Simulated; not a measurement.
# SnPd: properties at the relaxed cell

Aim: for SnPd, relax it again with other functionals.

Computed with an electronic-structure code (DFT PBE, scalar-relativistic, plane waves, PAW, unless a step's input says otherwise).

1 further run of the same task is left out (set aside as unsound or not needed).

## (1) The starting structure

The structure is orthorhombic, space group Pnma (No. 62). The conventional cell has a = 6.218 Å, b = 3.990 Å, c = 6.438 Å, α = 90.00°, β = 90.00°, γ = 90.00°. Sn (site symmetry m) has 6 Pd at 2.70 to 2.85 Å as nearest neighbours. Pd (site symmetry m) has 6 Sn at 2.70 to 2.85 Å as nearest neighbours.

Structure file:

```cif
data_structure
_symmetry_space_group_name_H-M 'Pnma'
_symmetry_Int_Tables_number 62
_cell_length_a 6.2184
_cell_length_b 3.9898
_cell_length_c 6.4377
_cell_angle_alpha 90.000
_cell_angle_beta 90.000
_cell_angle_gamma 90.000
_cell_volume 159.72
loop_
_atom_site_label
_atom_site_type_symbol
_atom_site_symmetry_multiplicity
_atom_site_Wyckoff_symbol
_atom_site_fract_x
_atom_site_fract_y
_atom_site_fract_z
_atom_site_occupancy
Sn1 Sn 4 c 0.80919 0.75000 0.59477 1
Pd1 Pd 4 c 0.98952 0.75000 0.18829 1
```

This cell was relaxed beforehand with the same method: volume 19.97 Å³/atom, gap on the mesh none (metal).

## (2) The cell under PBEsol

input.yaml reads:

```yaml
crystal:
  lattice:
    - [6.2184193289, 0.0, 0.0]
    - [0.0, 3.9897834797, 0.0]
    - [0.0, 0.0, 6.4377476097]
  atoms:
    - { symbol: Sn, position: [0.8091861401, 0.75, 0.5947658918] }
    - { symbol: Sn, position: [0.1908138599, 0.25, 0.4052341082] }
    - { symbol: Sn, position: [0.6908138599, 0.25, 0.0947658918] }
    - { symbol: Sn, position: [0.3091861401, 0.75, 0.9052341082] }
    - { symbol: Pd, position: [0.9895245674, 0.75, 0.1882869882] }
    - { symbol: Pd, position: [0.0104754326, 0.25, 0.8117130118] }
    - { symbol: Pd, position: [0.5104754326, 0.25, 0.6882869882] }
    - { symbol: Pd, position: [0.4895245674, 0.75, 0.3117130118] }
basis:
  ecutwfc: 420
kpoints:
  mp_grid: { grid: [6, 10, 6] }
hamiltonian:
  xc: pbesol
scf:
  occupations: { method: gaussian, width: 0.1 }
output:
  forces: true
  stress: true
  eigenvalues: true
relax:
  adjacent_minimum: "off"
  f_tol: 0.005
  max_steps: 50
  cell: { stress_tol: 0.05 }
```

Command:

```sh
$ dft run input.yaml --threads 2 --pin off --max-ram 5120MiB --backend cpu --events-out ev --progress --plain --runs-dir out
```

Log:

```text
Warning: RAYON_NUM_THREADS=2 ignored (pool sized by the plan → 2); use --threads N
Engine: dft, aarch64-unknown-linux-gnu
Pseudopotentials: kind: paw
Pseudopotential: Sn, paw, valence charge 14, recommended cutoff 420 eV (normal), Sn.paw
Pseudopotential: Pd, paw, valence charge 18, recommended cutoff 420 eV (normal), Pd.paw
Functional definition: PBEsol
  exchange = pbesol_x
  correlation = pbesol_c
Crystal: 8 atoms, lattice volume = 159.721 Å³
Basis set: ecut = 420 eV, 3141 PW (Γ), exchange–correlation on 90×54×90 points (8 copies of the dense FFT grid, shifted against one another)
Bands: 77, of which v1, the nominal top of the filled ones, is band 64 counted from 1 (63 counted from 0)
Symmetry: 8 space group operations
Space group: Pnma (ITA 62), of the structure as read, at distance tolerance 5.4e-5 Å
k-points: 96 of 360
Non-local potential: Sn, projectors of the file, l = 0: 2, l = 1: 2, l = 2: 2, l = 3: 2
Non-local potential: Pd, projectors of the file, l = 0: 2, l = 1: 2, l = 2: 2, l = 3: 1
PAW form: soft (Blöchl's): semilocal exchange-correlation on the pseudo side does not see the compensation charge
PAW frozen core: Sn, regenerated for the run's functional, and the local potential with it (the file was generated under x = pbe(κ = 0.804, μ = 0.2195149727645171), c = pbe(β = 0.06672455060314922))
PAW frozen core: Pd, regenerated for the run's functional, and the local potential with it (the file was generated under x = pbe(κ = 0.804, μ = 0.2195149727645171), c = pbe(β = 0.06672455060314922))
PAW one-centre angular grid: Sn, 590 points (default); XC on 64 Gauss nodes
PAW one-centre angular grid: Pd, 590 points (default); XC on 64 Gauss nodes
Initial density: superposition of atomic densities (neutral atoms: chi_scale 0, normalization atom), corrected by the library's trained network
Initial wavefunctions: pseudopotential atomic-orbital guess
Functional: x = pbesol(κ = 0.804, μ = 0.12345679012345678), c = pbesol(β = 0.046)
SCF iter   1: F=—  HF=-51430.127205 eV  |F-HF|=—  |Δ(HF+E_count)|=         —  Δρ=9.00e-3  dr2=1.53e-1  ethr=1.77e-3  ⟨swp⟩=6.1  Hψ=29425  notcnv=0  defer=157
preconditioner: auto → Kerker (q_TF=auto, 2.629 Å⁻¹)  [metal: Δε(μ)=0.013 eV  Ē_g=15.082 eV  σ=0.100 eV  W_gap=0.07  n_scr=46 (ndim 8)  ℏωp=28.8 eV  f_vac=0.000  D(μ)=2.18/eV (n_scr^D=8)]
SCF iter   2: F=—  HF=-51430.101077 eV  |F-HF|=—  |Δ(HF+E_count)|=   2.61e-2  Δρ=3.48e-3  dr2=2.64e-2  ethr=1.19e-4  ⟨swp⟩=1.2  Hψ=8936  notcnv=0  defer=174
SCF iter   3: F=—  HF=-51430.096203 eV  |F-HF|=—  |Δ(HF+E_count)|=   4.87e-3  Δρ=7.53e-4  dr2=1.27e-3  ethr=2.06e-5  ⟨swp⟩=2.0  Hψ=8574  notcnv=0  defer=174
SCF iter   4: F=—  HF=-51430.095957 eV  |F-HF|=—  |Δ(HF+E_count)|=   2.46e-4  Δρ=1.31e-4  dr2=5.06e-5  ethr=9.94e-7  ⟨swp⟩=2.0  Hψ=9511  notcnv=0  defer=174
SCF iter   5: F=—  HF=-51430.095946 eV  |F-HF|=—  |Δ(HF+E_count)|=   1.09e-5  Δρ=4.65e-5  dr2=5.43e-6  ethr=3.95e-8  ⟨swp⟩=2.4  Hψ=10336  notcnv=0  defer=174
SCF iter   6: F=—  HF=-51430.095945 eV  |F-HF|=—  |Δ(HF+E_count)|=   1.19e-6  Δρ=1.67e-5  dr2=5.63e-7  ethr=4.24e-9  ⟨swp⟩=2.0  Hψ=11279  notcnv=0  defer=174
SCF iter   7: F=-51430.095945 eV  HF=-51430.095945 eV  |F-HF|=3.97e-9  |Δ(HF+E_count)|=   1.17e-8  Δρ=4.50e-6  dr2=3.52e-8  ethr=7.81e-11  ⟨swp⟩=10.9  Hψ=33153  notcnv=0
SCF 1 converged in 7 iterations: F = -51430.095945 eV  dr2 = 3.52e-8
relax step   1: F+E_penalty+E_count = -51430.09594524 eV  Δ(F+E_penalty+E_count) = +0.000e0 eV  max|allowed force component| = 6.536e-2 eV/Å  Δτ_max = 0.0000 Å  P = -5.488 GPa  Ω = 159.721 Å³  (7 SCF iters, dr2 threshold 1.00e-7 eV, accepted)
Crystal: 8 atoms, lattice volume = 139.530 Å³
Basis set: ecut = 420 eV, 2739 PW (Γ), exchange–correlation on 90×54×90 points (8 copies of the dense FFT grid, shifted against one another)
Initial density: handed on by an earlier stage of this run
Initial wavefunctions: those handed on with the density
iter 1 solved again at ethr=8.95e-4 eV; its pass at ethr=3.10e-3 eV (dr2=1.15e0 eV) is discarded
SCF iter   1: F=—  HF=-51430.049815 eV  |F-HF|=—  |Δ(HF+E_count)|=         —  Δρ=2.32e-2  dr2=1.15e0  ethr=8.95e-4  ⟨swp⟩=2.2  Hψ=36202  notcnv=0
preconditioner: auto → Kerker (q_TF=auto, 2.689 Å⁻¹)  [metal: Δε(μ)=0.009 eV  Ē_g=15.965 eV  σ=0.100 eV  W_gap=0.05  n_scr=46 (ndim 8)  ℏωp=30.8 eV  f_vac=0.000  D(μ)=2.36/eV (n_scr^D=10)]
SCF iter   2: F=—  HF=-51429.875106 eV  |F-HF|=—  |Δ(HF+E_count)|=   1.75e-1  Δρ=1.17e-2  dr2=3.25e-1  ethr=8.95e-4  ⟨swp⟩=2.0  Hψ=8620  notcnv=0
SCF iter   3: F=—  HF=-51429.807653 eV  |F-HF|=—  |Δ(HF+E_count)|=   6.75e-2  Δρ=2.34e-3  dr2=1.44e-2  ethr=2.54e-4  ⟨swp⟩=2.0  Hψ=10150  notcnv=0  defer=112
SCF iter   4: F=—  HF=-51429.804488 eV  |F-HF|=—  |Δ(HF+E_count)|=   3.16e-3  Δρ=5.85e-4  dr2=7.81e-4  ethr=1.13e-5  ⟨swp⟩=1.9  Hψ=9149  notcnv=0  defer=112
SCF iter   5: F=—  HF=-51429.804282 eV  |F-HF|=—  |Δ(HF+E_count)|=   2.05e-4  Δρ=1.94e-4  dr2=6.95e-5  ethr=6.10e-7  ⟨swp⟩=2.0  Hψ=9482  notcnv=0  defer=112
SCF iter   6: F=—  HF=-51429.804267 eV  |F-HF|=—  |Δ(HF+E_count)|=   1.49e-5  Δρ=6.51e-5  dr2=3.68e-6  ethr=5.43e-8  ⟨swp⟩=2.1  Hψ=11354  notcnv=0  defer=112
SCF iter   7: F=-51429.804267 eV  HF=-51429.804267 eV  |F-HF|=1.14e-7  |Δ(HF+E_count)|=   8.06e-7  Δρ=2.12e-5  dr2=6.31e-7  ethr=6.25e-10  ⟨swp⟩=9.6  Hψ=35121  notcnv=0
SCF 2 converged in 7 iterations: F = -51429.804267 eV  dr2 = 6.31e-7
relax step   2: F+E_penalty+E_count = -51429.80426657 eV  Δ(F+E_penalty+E_count) = +2.917e-1 eV  max|allowed force component| = 1.099e-1 eV/Å  Δτ_max = 0.0559 Å  P = +12.462 GPa  Ω = 139.530 Å³  energy of the carried Pulay correction = +8.721e-3 eV  (7 SCF iters, dr2 threshold 8.00e-7 eV, rejected (line search))
Crystal: 8 atoms, lattice volume = 153.056 Å³
Basis set: ecut = 420 eV, 3017 PW (Γ), exchange–correlation on 90×54×90 points (8 copies of the dense FFT grid, shifted against one another)
iter 1 solved again at ethr=4.94e-4 eV; its pass at ethr=3.10e-3 eV (dr2=6.33e-1 eV) is discarded
SCF iter   1: F=—  HF=-51430.373373 eV  |F-HF|=—  |Δ(HF+E_count)|=         —  Δρ=1.59e-2  dr2=6.33e-1  ethr=4.94e-4  ⟨swp⟩=2.1  Hψ=36610  notcnv=0
preconditioner: auto → Kerker (q_TF=auto, 2.648 Å⁻¹)  [metal: Δε(μ)=0.038 eV  Ē_g=15.384 eV  σ=0.100 eV  W_gap=0.21  n_scr=46 (ndim 8)  ℏωp=29.4 eV  f_vac=0.000  D(μ)=1.88/eV (n_scr^D=8)]
SCF iter   2: F=—  HF=-51430.277359 eV  |F-HF|=—  |Δ(HF+E_count)|=   9.60e-2  Δρ=8.20e-3  dr2=1.84e-1  ethr=4.94e-4  ⟨swp⟩=2.0  Hψ=8064  notcnv=0
SCF iter   3: F=—  HF=-51430.237736 eV  |F-HF|=—  |Δ(HF+E_count)|=   3.96e-2  Δρ=1.60e-3  dr2=8.16e-3  ethr=1.44e-4  ⟨swp⟩=2.0  Hψ=9339  notcnv=0
SCF iter   4: F=—  HF=-51430.236158 eV  |F-HF|=—  |Δ(HF+E_count)|=   1.58e-3  Δρ=4.43e-4  dr2=4.77e-4  ethr=6.37e-6  ⟨swp⟩=1.9  Hψ=9524  notcnv=0  defer=2
SCF iter   5: F=—  HF=-51430.236035 eV  |F-HF|=—  |Δ(HF+E_count)|=   1.23e-4  Δρ=1.46e-4  dr2=5.00e-5  ethr=3.73e-7  ⟨swp⟩=2.0  Hψ=9492  notcnv=0  defer=2
SCF iter   6: F=—  HF=-51430.236028 eV  |F-HF|=—  |Δ(HF+E_count)|=   7.36e-6  Δρ=4.86e-5  dr2=2.55e-6  ethr=3.91e-8  ⟨swp⟩=2.0  Hψ=9429  notcnv=0  defer=2
SCF iter   7: F=—  HF=-51430.236026 eV  |F-HF|=—  |Δ(HF+E_count)|=   1.10e-6  Δρ=1.40e-5  dr2=3.34e-7  ethr=2.00e-9  ⟨swp⟩=2.5  Hψ=11591  notcnv=0  defer=2
SCF iter   8: F=—  HF=-51430.236026 eV  |F-HF|=—  |Δ(HF+E_count)|=   7.22e-9  Δρ=4.46e-6  dr2=2.35e-8  ethr=2.61e-10  ⟨swp⟩=2.0  Hψ=11295  notcnv=0  defer=2
SCF iter   9: F=—  HF=-51430.236026 eV  |F-HF|=—  |Δ(HF+E_count)|=   5.54e-9  Δρ=1.32e-6  dr2=3.41e-9  ethr=1.84e-11  ⟨swp⟩=2.0  Hψ=11421  notcnv=0  defer=2
SCF iter  10: F=—  HF=-51430.236026 eV  |F-HF|=—  |Δ(HF+E_count)|=   1.22e-9  Δρ=3.36e-7  dr2=1.60e-10  ethr=2.67e-12  ⟨swp⟩=2.0  Hψ=11376  notcnv=0  defer=2
SCF iter  11: F=-51430.236026 eV  HF=-51430.236026 eV  |F-HF|=1.46e-11  |Δ(HF+E_count)|=  7.28e-12  Δρ=1.12e-7  dr2=1.41e-11  ethr=1.00e-12  ⟨swp⟩=9.4  Hψ=31571  notcnv=0
SCF 3 converged in 11 iterations: F = -51430.236026 eV  dr2 = 1.41e-11
relax step   3: F+E_penalty+E_count = -51430.23602643 eV  Δ(F+E_penalty+E_count) = -1.401e-1 eV  max|allowed force component| = 1.309e-2 eV/Å  Δτ_max = 0.0122 Å  P = -1.033 GPa  Ω = 153.056 Å³  energy of the carried Pulay correction = +2.754e-3 eV  (11 SCF iters, accepted)
[... 12 lines left out ...]
relax step   4: F+E_penalty+E_count = -51430.23812212 eV  Δ(F+E_penalty+E_count) = -2.096e-3 eV  max|allowed force component| = 3.689e-2 eV/Å  Δτ_max = 0.0121 Å  P = +0.772 GPa  Ω = 150.849 Å³  energy of the carried Pulay correction = +3.692e-3 eV  (6 SCF iters, dr2 threshold 8.00e-7 eV, accepted)
[... 12 lines left out ...]
relax step   5: F+E_penalty+E_count = -51430.24099251 eV  Δ(F+E_penalty+E_count) = -2.870e-3 eV  max|allowed force component| = 6.547e-3 eV/Å  Δτ_max = 0.0101 Å  P = +0.000 GPa  Ω = 151.663 Å³  energy of the carried Pulay correction = +3.345e-3 eV  (6 SCF iters, dr2 threshold 8.00e-7 eV, accepted)
[... 10 lines left out ...]
relax step   6: F+E_penalty+E_count = -51430.24102911 eV  Δ(F+E_penalty+E_count) = -3.660e-5 eV  max|allowed force component| = 3.044e-3 eV/Å  Δτ_max = 0.0029 Å  P = +0.006 GPa  Ω = 151.696 Å³  energy of the carried Pulay correction = +3.331e-3 eV  (6 SCF iters, dr2 threshold 2.68e-9 eV, accepted)
Initial wavefunctions: pseudopotential atomic-orbital guess (no wavefunctions were taken with the density)
iter 1 solved again at ethr=1.96e-8 eV; its pass at ethr=3.10e-3 eV (dr2=2.51e-5 eV) is discarded
SCF iter   1: F=—  HF=-51430.237344 eV  |F-HF|=—  |Δ(HF+E_count)|=         —  Δρ=9.15e-5  dr2=2.21e-6  ethr=1.96e-8  ⟨swp⟩=3.8  Hψ=51047  notcnv=0
SCF iter   2: F=—  HF=-51430.237343 eV  |F-HF|=—  |Δ(HF+E_count)|=   1.76e-7  Δρ=4.59e-5  dr2=5.14e-7  ethr=1.72e-9  ⟨swp⟩=2.0  Hψ=13056  notcnv=0
SCF iter   3: F=—  HF=-51430.237344 eV  |F-HF|=—  |Δ(HF+E_count)|=   3.82e-7  Δρ=9.60e-6  dr2=4.02e-8  ethr=4.01e-10  ⟨swp⟩=2.5  Hψ=13611  notcnv=0
SCF iter   4: F=—  HF=-51430.237344 eV  |F-HF|=—  |Δ(HF+E_count)|=   1.31e-8  Δρ=7.65e-7  dr2=8.40e-10  ethr=3.14e-11  ⟨swp⟩=2.0  Hψ=10022  notcnv=0
iter 5 did not close the SCF: its close was put off for the readings that it lacked (scf_convergence_deferred on its scf_iter line)
SCF iter   5: F=-51430.237344 eV  HF=-51430.237344 eV  |F-HF|=1.46e-11  |Δ(HF+E_count)|=  3.78e-10  Δρ=1.52e-7  dr2=5.04e-11  ethr=1.00e-12  ⟨swp⟩=2.6  Hψ=11992  notcnv=0
SCF iter   6: F=-51430.237344 eV  HF=-51430.237344 eV  |F-HF|=2.91e-11  |Δ(HF+E_count)|=  3.64e-11  Δρ=6.66e-8  dr2=9.12e-12  ethr=1.00e-12  ⟨swp⟩=3.3  Hψ=24624  notcnv=0
SCF 7 converged in 6 iterations: F = -51430.237344 eV  dr2 = 9.12e-12
relax step   7: F+E_penalty+E_count = -51430.23734381 eV  Δ(F+E_penalty+E_count) = +3.685e-3 eV  max|allowed force component| = 3.085e-3 eV/Å  Δτ_max = 0.0000 Å  P = +0.020 GPa  Ω = 151.696 Å³  stress off target by 4.09e-2 GPa  SCF on the basis re-selected at this cell (its energy is not comparable with the rows above)  (6 SCF iters)
basis re-selected at this cell: Δ(F+E_penalty+E_count) = +3.685e-3 eV, ΔP = +0.014 GPa vs the last step (what re-selecting the basis moved, of the pressure what is left beyond the Pulay correction that the steps carried, after the strain that the cell walked since its last selection, with what the two solves' SCF thresholds leave and, on support functions, any second-order correction that the steps lacked; it is no measure of the basis error at this ecutwfc). This SCF's stress stands 4.09e-2 GPa from its target on what of the cell is left free (relax.cell.stress_tol is 5.00e-2 GPa) and its largest allowed force component is 3.08e-3 eV/Å (relax.f_tol is 5.00e-3 eV/Å): within both
SCF converged after 6 iterations
Free energy (F): -51430.237344 eV
Harris-Foulkes:  -51430.237344 eV  (|F-HF|=2.91e-11)
Internal energy: -51430.227469 eV  (E = F + TS)
E sigma→0 (E₀):  -51430.232406 eV
Entropy (-TS):   -0.009875 eV (-1.234 meV/atom)
Fermi energy:    15.896538 eV
--- Per-component energies (eV) ---
  E_band       = -945.957819
  E_kinetic    = 2814.885478
  E_local      = -11461.331909  (includes V_loc(G=0)·N_el)
  E_nonlocal   = 756.928969
  E_hartree    = 5468.143987
  E_xc         = -2190.809216
  E_vxc        = -1237.433320  (∫ρ·V_xc dr)
  E_paw        = -31011.110108  (= ΣΔE_a)
  E_vpaw       = -2755.296007  (= ΣTr[D̂ρ^β])
  E_aug_tail   = 0.000770  (compensation charges beyond the density's cutoff)
  E_ewald      = -15809.284895
  E_core_change = 2.349455  (= ΣΔE_core)
  E_smearing   = -0.009875  (= −TS)
  E_closure    = 0.000000  (closes the sum)
  Σ components = -51430.237344   (vs F -51430.237344, Δ=0.00e0)
--- Forces (eV/Å), atoms counted from 1 ---
  atom   1  Sn     0.00308491    -0.00000000     0.00034240
  atom   2  Sn    -0.00308491    -0.00000000    -0.00034240
  atom   3  Sn    -0.00308491    -0.00000000     0.00034240
  atom   4  Sn     0.00308491     0.00000000    -0.00034240
  atom   5  Pd    -0.00014560     0.00000000    -0.00143512
  atom   6  Pd     0.00014560    -0.00000000     0.00143512
  atom   7  Pd     0.00014560     0.00000000    -0.00143512
  atom   8  Pd    -0.00014560    -0.00000000     0.00143512
  max |Σ_I F_I| component: 6.07e-18 eV/Å
--- Stress (GPa, compression-positive) ---
        0.003181      -0.000000      -0.000000
       -0.000000       0.040949       0.000000
       -0.000000       0.000000       0.015784
  P = ⅓ Tr σ = 0.0200 GPa (0.200 kbar)
--- Band table (eV; the first three rows and the last of 96) ---
  k-point 0: bands = ["-68.9956", "-68.9931", "-68.9915", "-68.9891", "-34.7970", "-34.7950", "-34.7835", "-34.7798", "-34.7792", "-34.7603", "-34.7592", "-34.7572", "-34.7554", "-34.7337", "-34.7309", "-34.7243", "-5.6294", "-5.6110", "-5.6002", "-5.5988", "-5.5910", "-5.5650", "-5.5567", "-5.5490", "-5.5363", "-5.5358", "-5.5339", "-5.5278", "-5.5273", "-5.5173", "-5.5145", "-5.4999", "-5.4902", "-5.4873", "-5.4825", "-5.4763", "4.8387", "7.6875", "7.9314", "8.5698", "10.2471", "10.2667", "11.0830", "11.2773", "11.2909", "11.5822", "11.7941", "11.9767", "12.0116", "12.0605", "12.2801", "12.4573", "12.5531", "12.7874", "13.1167", "13.1186", "13.2027", "13.2302", "13.2951", "13.3652", "14.2748", "14.5448", "14.7841", "15.0663", "16.6004", "16.6801", "19.4987", "19.7496", "19.9491", "19.9542", "20.8024", "21.2167", "21.6061", "21.6581", "22.5260", "22.5940", "23.5743"]
  k-point 1: bands = ["-68.9955", "-68.9935", "-68.9912", "-68.9892", "-34.7969", "-34.7952", "-34.7833", "-34.7801", "-34.7784", "-34.7640", "-34.7590", "-34.7556", "-34.7534", "-34.7357", "-34.7295", "-34.7246", "-5.6277", "-5.6117", "-5.5995", "-5.5977", "-5.5894", "-5.5616", "-5.5585", "-5.5510", "-5.5382", "-5.5349", "-5.5334", "-5.5283", "-5.5240", "-5.5207", "-5.5116", "-5.5030", "-5.4953", "-5.4856", "-5.4818", "-5.4763", "4.9483", "7.1717", "8.2503", "8.5724", "9.8896", "10.8921", "11.0765", "11.3121", "11.3317", "11.6018", "11.7112", "11.9228", "12.0418", "12.0423", "12.2169", "12.3673", "12.5924", "12.8284", "13.0171", "13.0846", "13.1021", "13.1075", "13.1585", "13.6110", "14.2357", "14.5372", "14.6456", "15.3985", "16.9110", "17.0770", "18.9188", "19.7040", "19.8404", "20.1035", "20.3825", "21.3995", "21.5954", "21.7583", "22.4844", "22.5828", "23.5300"]
  k-point 2: bands = ["-68.9952", "-68.9941", "-68.9906", "-68.9895", "-34.7965", "-34.7956", "-34.7826", "-34.7808", "-34.7762", "-34.7686", "-34.7582", "-34.7563", "-34.7484", "-34.7393", "-34.7278", "-34.7253", "-5.6234", "-5.6142", "-5.5981", "-5.5964", "-5.5836", "-5.5641", "-5.5534", "-5.5525", "-5.5438", "-5.5321", "-5.5301", "-5.5294", "-5.5257", "-5.5217", "-5.5114", "-5.5035", "-5.5028", "-5.4873", "-5.4801", "-5.4768", "5.2718", "6.4559", "8.4780", "8.5754", "9.9636", "10.9433", "11.2988", "11.3994", "11.4046", "11.4267", "11.7251", "11.7344", "12.0864", "12.0996", "12.1126", "12.3789", "12.6227", "12.8396", "12.9066", "12.9137", "12.9879", "13.0503", "13.0601", "13.8511", "14.0930", "14.4817", "14.9219", "16.1405", "17.1717", "17.5957", "18.0125", "19.1337", "19.5999", "20.0697", "20.9395", "21.5418", "21.7207", "21.9503", "22.1667", "22.7014", "23.2815"]
  k-point 95: bands = ["-68.9923", "-68.9923", "-68.9923", "-68.9923", "-34.7886", "-34.7886", "-34.7886", "-34.7886", "-34.7677", "-34.7677", "-34.7677", "-34.7677", "-34.7350", "-34.7350", "-34.7350", "-34.7350", "-5.6071", "-5.6071", "-5.6071", "-5.6071", "-5.5651", "-5.5651", "-5.5651", "-5.5651", "-5.5286", "-5.5286", "-5.5286", "-5.5286", "-5.5043", "-5.5043", "-5.5043", "-5.5043", "-5.4789", "-5.4789", "-5.4789", "-5.4789", "7.8550", "7.8550", "7.8550", "7.8550", "10.4391", "10.4391", "10.4391", "10.4391", "11.7768", "11.7768", "11.7768", "11.7768", "12.2530", "12.2530", "12.2530", "12.2530", "12.8601", "12.8601", "12.8601", "12.8601", "13.1071", "13.1071", "13.1071", "13.1071", "13.5651", "13.5651", "13.5651", "13.5651", "18.7532", "18.7532", "18.7532", "18.7532", "19.1299", "19.1299", "19.1299", "19.1299", "21.1191", "21.1191", "21.1191", "21.1191", "22.5985"]
--- Relaxed structure (6 steps of the walk, 5 accepted, 1 SCFs on fresh bases) ---
  F+E_penalty+E_count = -51430.23734381 eV   max|allowed force component| = 3.085e-3 eV/Å   (the final SCF, on the basis selected at the relaxed cell)
  cell:  # Å, volume = 151.6955 Å³
    - [6.1287556669444685, 0.0, 0.0]
    - [0.0, 3.9286841482911385, 0.0]
    - [0.0, 0.0, 6.30018467269069]
  atoms:
    - { symbol: Sn, position: [0.8109771786743868, 0.7500000000000001, 0.5957018158369283] }
    - { symbol: Sn, position: [0.18902282132561332, 0.25, 0.4042981841630716] }
    - { symbol: Sn, position: [0.6890228213256132, 0.25, 0.09570181583692834] }
    - { symbol: Sn, position: [0.3109771786743867, 0.7500000000000001, 0.9042981841630714] }
    - { symbol: Pd, position: [0.9882975937740994, 0.7500000000000001, 0.18602024385351015] }
    - { symbol: Pd, position: [0.01170240622590064, 0.25, 0.8139797561464897] }
    - { symbol: Pd, position: [0.5117024062259006, 0.25, 0.68602024385351] }
    - { symbol: Pd, position: [0.4882975937740993, 0.7500000000000001, 0.3139797561464897] }
```

Run time: 5.3 min. Hardware: 2 threads of Arm Neoverse V1, shared host; peak memory 1 GiB.

Relaxation path:

| step | E - E(step 1) (eV/cell) | largest force component (eV/Å) | pressure (GPa) | volume (Å³) |
| --- | --- | --- | --- | --- |
| 1 | 0.0000 | 0.0654 | -5.49 | 159.72 |
| 2 | 0.2917 | 0.1099 | 12.46 | 139.53 |
| 3 | -0.1401 | 0.0131 | -1.03 | 153.06 |
| 4 | -0.1422 | 0.0369 | 0.77 | 150.85 |
| 5 | -0.1450 | 0.0065 | 0.00 | 151.66 |
| 6 | -0.1451 | 0.0030 | 0.01 | 151.70 |
| 7 | -0.1414 | 0.0031 | 0.02 | 151.70 |

Step 1 is the start. Step 7 repeats the geometry before it on a plane-wave basis chosen anew for that cell, so its energy need not be comparable with the rows above. Step 2 was tried and not accepted.

|  | before | after | change |
| --- | --- | --- | --- |
| a (Å) | 6.218 | 6.129 | -1.4 % |
| b (Å) | 3.990 | 3.929 | -1.5 % |
| c (Å) | 6.438 | 6.300 | -2.1 % |
| volume (Å³/atom) | 19.97 | 18.96 | -5.0 % |
| shortest distance (Å) | 2.697 | 2.657 | -1.5 % |
| space group (0.01 Å) | Pnma | Pnma | same |

Forces and stress were held to the start's 8 operations: a distortion of lower symmetry was not tested.

(Part 1 of 3 ends here.)
